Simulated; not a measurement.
# Te2Mo: Cu on a Mo site

What does Cu on a Mo site do to the electrons of Te2Mo (P-6m2 host)? The defect is relaxed in a supercell and its densities are compared with the perfect crystal's.

Method: DFT PBE, scalar-relativistic, plane waves, PAW.

**1. The starting structure**

Symmetry: P-6m2, No. 187, hexagonal system. The conventional cell has a = 3.560 Å, b = 3.560 Å, c = 17.524 Å, α = 90.00°, β = 90.00°, γ = 120.00°. Te (site symmetry 3m) is surrounded by 3 Mo at 2.73 Å. Mo (site symmetry -6m2) has 6 Te at 2.73 Å in its first shell of neighbours.

As a file:

```cif
data_structure
_symmetry_space_group_name_H-M 'P-6m2'
_symmetry_Int_Tables_number 187
_cell_length_a 3.5602
_cell_length_b 3.5602
_cell_length_c 17.5241
_cell_angle_alpha 90.000
_cell_angle_beta 90.000
_cell_angle_gamma 120.000
_cell_volume 192.36
loop_
_atom_site_label
_atom_site_type_symbol
_atom_site_symmetry_multiplicity
_atom_site_Wyckoff_symbol
_atom_site_fract_x
_atom_site_fract_y
_atom_site_fract_z
_atom_site_occupancy
Te1 Te 2 i 0.66667 0.33333 0.89786 1
Mo1 Mo 1 a 0.00000 0.00000 0.00000 1
```

The runs take a perfect supercell of 48 atoms; the defect goes to fractional position (0.500, 0.500, 0.000).

**2. The perfect supercell**

The input, input.yaml:

```yaml
crystal:
  lattice:
    - [7.120464, 12.333008, 0.0]
    - [14.24093, 0.0, 0.0]
    - [1.780116, 3.083252, -17.524058]
  atoms:
    - { symbol: Te, position: [0.891131, 0.416666, 0.102144] }
    - { symbol: Te, position: [0.141131, 0.416666, 0.102144] }
    - { symbol: Te, position: [0.141131, 0.166666, 0.102144] }
    - { symbol: Te, position: [0.391131, 0.916666, 0.102144] }
    - { symbol: Te, position: [0.641131, 0.916666, 0.102144] }
    - { symbol: Te, position: [0.891131, 0.916666, 0.102144] }
    - { symbol: Te, position: [0.141131, 0.916666, 0.102144] }
    - { symbol: Te, position: [0.641131, 0.666666, 0.102144] }
    - { symbol: Te, position: [0.891131, 0.666666, 0.102144] }
    - { symbol: Te, position: [0.141131, 0.666666, 0.102144] }
    - { symbol: Te, position: [0.391131, 0.416666, 0.102144] }
    - { symbol: Te, position: [0.641131, 0.416666, 0.102144] }
    - { symbol: Te, position: [0.391131, 0.166666, 0.102144] }
    - { symbol: Te, position: [0.641131, 0.166666, 0.102144] }
    - { symbol: Te, position: [0.891131, 0.166666, 0.102144] }
    - { symbol: Te, position: [0.391131, 0.666666, 0.102144] }
    - { symbol: Te, position: [0.692203, 0.416666, 0.897856] }
    - { symbol: Te, position: [0.942203, 0.416666, 0.897856] }
    - { symbol: Te, position: [0.942203, 0.166666, 0.897856] }
    - { symbol: Te, position: [0.192203, 0.916666, 0.897856] }
    - { symbol: Te, position: [0.442203, 0.916666, 0.897856] }
    - { symbol: Te, position: [0.692203, 0.916666, 0.897856] }
    - { symbol: Te, position: [0.942203, 0.916666, 0.897856] }
    - { symbol: Te, position: [0.442203, 0.666666, 0.897856] }
    - { symbol: Te, position: [0.692203, 0.666666, 0.897856] }
    - { symbol: Te, position: [0.942203, 0.666666, 0.897856] }
    - { symbol: Te, position: [0.192203, 0.416666, 0.897856] }
    - { symbol: Te, position: [0.442203, 0.416666, 0.897856] }
    - { symbol: Te, position: [0.192203, 0.166666, 0.897856] }
    - { symbol: Te, position: [0.442203, 0.166666, 0.897856] }
    - { symbol: Te, position: [0.692203, 0.166666, 0.897856] }
    - { symbol: Te, position: [0.192203, 0.666666, 0.897856] }
    - { symbol: Mo, position: [0.5, 0.5, 0.0] }
    - { symbol: Mo, position: [0.75, 0.5, 0.0] }
    - { symbol: Mo, position: [0.75, 0.25, 0.0] }
    - { symbol: Mo, position: [0.0, 0.0, 0.0] }
    - { symbol: Mo, position: [0.25, 0.0, 0.0] }
    - { symbol: Mo, position: [0.5, 0.0, 0.0] }
    - { symbol: Mo, position: [0.75, 0.0, 0.0] }
    - { symbol: Mo, position: [0.25, 0.75, 0.0] }
    - { symbol: Mo, position: [0.5, 0.75, 0.0] }
    - { symbol: Mo, position: [0.75, 0.75, 0.0] }
    - { symbol: Mo, position: [0.0, 0.5, 0.0] }
    - { symbol: Mo, position: [0.25, 0.5, 0.0] }
    - { symbol: Mo, position: [0.0, 0.25, 0.0] }
    - { symbol: Mo, position: [0.25, 0.25, 0.0] }
    - { symbol: Mo, position: [0.5, 0.25, 0.0] }
    - { symbol: Mo, position: [0.0, 0.75, 0.0] }
basis:
  ecutwfc: 420
  fft_grid_basis: typed
kpoints:
  mp_grid: { grid: [1, 1, 1] }
hamiltonian:
  xc: pbe
  pseudopotentials: { kind: paw }
scf:
  occupations: { method: gaussian, width: 0.05 }
output:
  forces: true
  stress: false
  eigenvalues: true
  bader: false
  write_density: true
  volumetric_format: npy
```

Started as:

```
$ dft run input.yaml --threads 8 --pin off --max-ram 16384MiB --backend cpu --events-out ev --progress --plain --runs-dir out
```

The program printed, shortened:

```text
Warning: RAYON_NUM_THREADS=8 ignored (pool sized by the plan → 8); use --threads N
[...]
Pseudopotentials: kind: paw
Pseudopotential: Te, paw, valence charge 16, recommended cutoff 420 eV (normal), Te.paw
Pseudopotential: Mo, paw, valence charge 14, recommended cutoff 420 eV (normal), Mo.paw
Functional definition: PBE
[...]
Crystal: 48 atoms, lattice volume = 3077.812 Å³
Basis set: ecut = 420 eV, 60145 PW (Γ), exchange–correlation on 192×192×240 points (8 copies of the dense FFT grid, shifted against one another)
Bands: 442, of which v1, the nominal top of the filled ones, is band 368 counted from 1 (367 counted from 0)
Symmetry: 32 space group operations
[...]
SCF iter   8: F=-302668.354061 eV  HF=-302668.354061 eV  |F-HF|=2.44e-9  |Δ(HF+E_count)|=   3.38e-7  Δρ=5.20e-7  dr2=1.30e-8  ethr=1.36e-11  ⟨swp⟩=12.0  Hψ=2058  notcnv=0
[...]
SCF converged after 8 iterations
Free energy (F): -302668.354061 eV
[...]
E sigma→0 (E₀):  -302668.354061 eV
Fermi energy:    2.338846 eV
[...]
--- Forces (eV/Å), atoms counted from 1 ---
  atom   1  Te     0.00004971    -0.00002625    -0.22619018
  atom   2  Te     0.00004971    -0.00002625    -0.22619018
  atom   3  Te     0.00004971    -0.00002625    -0.22619018
  atom   4  Te     0.00004971    -0.00002625    -0.22619018
  atom   5  Te     0.00004971    -0.00002625    -0.22619018
  atom   6  Te     0.00004971    -0.00002625    -0.22619018
  atom   7  Te     0.00004971    -0.00002625    -0.22619018
  atom   8  Te     0.00004971    -0.00002625    -0.22619018
[...]
--- Band table (eV) ---
[...]
```

Wall time 18 s (8 threads of Arm Neoverse V1, shared host); peak memory 3.8 GiB.

**3. Relaxing the defect cell**

Atoms within 3.2 Å of the site are nudged at random by about 0.03 Å, and the nearest get small starting moments, so that symmetry and spin can break.

Edit input.yaml of step 2 so:

```diff
@@ -16,4 +16,4 @@
     - { symbol: Te, position: [0.141131, 0.666666, 0.102144] }
-    - { symbol: Te, position: [0.391131, 0.416666, 0.102144] }
-    - { symbol: Te, position: [0.641131, 0.416666, 0.102144] }
+    - { symbol: Te, position: [0.3921192219, 0.4147654011, 0.098172387], spin: 0.5 }
+    - { symbol: Te, position: [0.6410418293, 0.4149425582, 0.1007611972], spin: 0.5 }
     - { symbol: Te, position: [0.391131, 0.166666, 0.102144] }
@@ -21,4 +21,4 @@
     - { symbol: Te, position: [0.891131, 0.166666, 0.102144] }
-    - { symbol: Te, position: [0.391131, 0.666666, 0.102144] }
-    - { symbol: Te, position: [0.692203, 0.416666, 0.897856] }
+    - { symbol: Te, position: [0.3919175899, 0.6679275092, 0.102119917], spin: 0.5 }
+    - { symbol: Te, position: [0.695266194, 0.4142479693, 0.896478838], spin: 0.5 }
     - { symbol: Te, position: [0.942203, 0.416666, 0.897856] }
@@ -29,3 +29,3 @@
     - { symbol: Te, position: [0.942203, 0.916666, 0.897856] }
-    - { symbol: Te, position: [0.442203, 0.666666, 0.897856] }
+    - { symbol: Te, position: [0.444897564, 0.6642188525, 0.8953796232], spin: 0.5 }
     - { symbol: Te, position: [0.692203, 0.666666, 0.897856] }
@@ -33,3 +33,3 @@
     - { symbol: Te, position: [0.192203, 0.416666, 0.897856] }
-    - { symbol: Te, position: [0.442203, 0.416666, 0.897856] }
+    - { symbol: Te, position: [0.4421731057, 0.4184292294, 0.8965488823], spin: 0.5 }
     - { symbol: Te, position: [0.192203, 0.166666, 0.897856] }
@@ -38,3 +38,3 @@
     - { symbol: Te, position: [0.192203, 0.666666, 0.897856] }
-    - { symbol: Mo, position: [0.5, 0.5, 0.0] }
+    - { symbol: Cu, position: [0.4988579265, 0.4987868369, -0.000501097], spin: 0.5 }
     - { symbol: Mo, position: [0.75, 0.5, 0.0] }
@@ -54,2 +54,4 @@
     - { symbol: Mo, position: [0.0, 0.75, 0.0] }
+magnetization:
+  spin_polarized: true
 basis:
@@ -67,5 +69,10 @@
   stress: false
-  eigenvalues: true
+  eigenvalues: false
   bader: false
-  write_density: true
+  write_density: false
   volumetric_format: npy
+  populations: true
+relax:
+  adjacent_minimum: "off"
+  max_steps: 30
+  f_tol: 0.05
```

Started as:

```
$ dft run input.yaml --threads 8 --pin off --max-ram 16384MiB --backend cpu --events-out ev --progress --plain --runs-dir out
```

The program printed, shortened:

```text
settings of this run that can trade accuracy for cost: output.eigenvalues: false. Do not mix this run's numbers with those of runs without the same settings; the input reference describes each key
Warning: RAYON_NUM_THREADS=8 ignored (pool sized by the plan → 8); use --threads N
[...]
[... 2 set-up lines as earlier in the session ...]
[...]
    39     Mo     14.0007     0.4255
    40     Mo     14.0005     0.4273
    41     Mo     14.0294     0.0482
    42     Mo     14.0299     0.1129
    43     Mo     14.0008     0.4257
    44     Mo     14.0277    -0.0303
    45     Mo     14.0277    -0.0296
    46     Mo     14.0007     0.4266
    47     Mo     14.0292     0.0480
  spilling = 0.004267 (of n_electrons = 741.000000)
settings of this run that can trade accuracy for cost: output.eigenvalues: false. Do not mix this run's numbers with those of runs without the same settings; the input reference describes each key
```

It took 5.1 min on 8 threads of Arm Neoverse V1, shared host; peak memory 6.8 GiB.

| step | energy from step 1 (eV) | largest force component (eV/Å) |
| --- | --- | --- |
| 1 | 0.000 | 0.852 |
| 2 | 0.158 | 0.916 |
| 3 | -0.336 | 0.112 |
| 4 | -0.357 | 0.032 |

(Continued in part 2 of 4.)
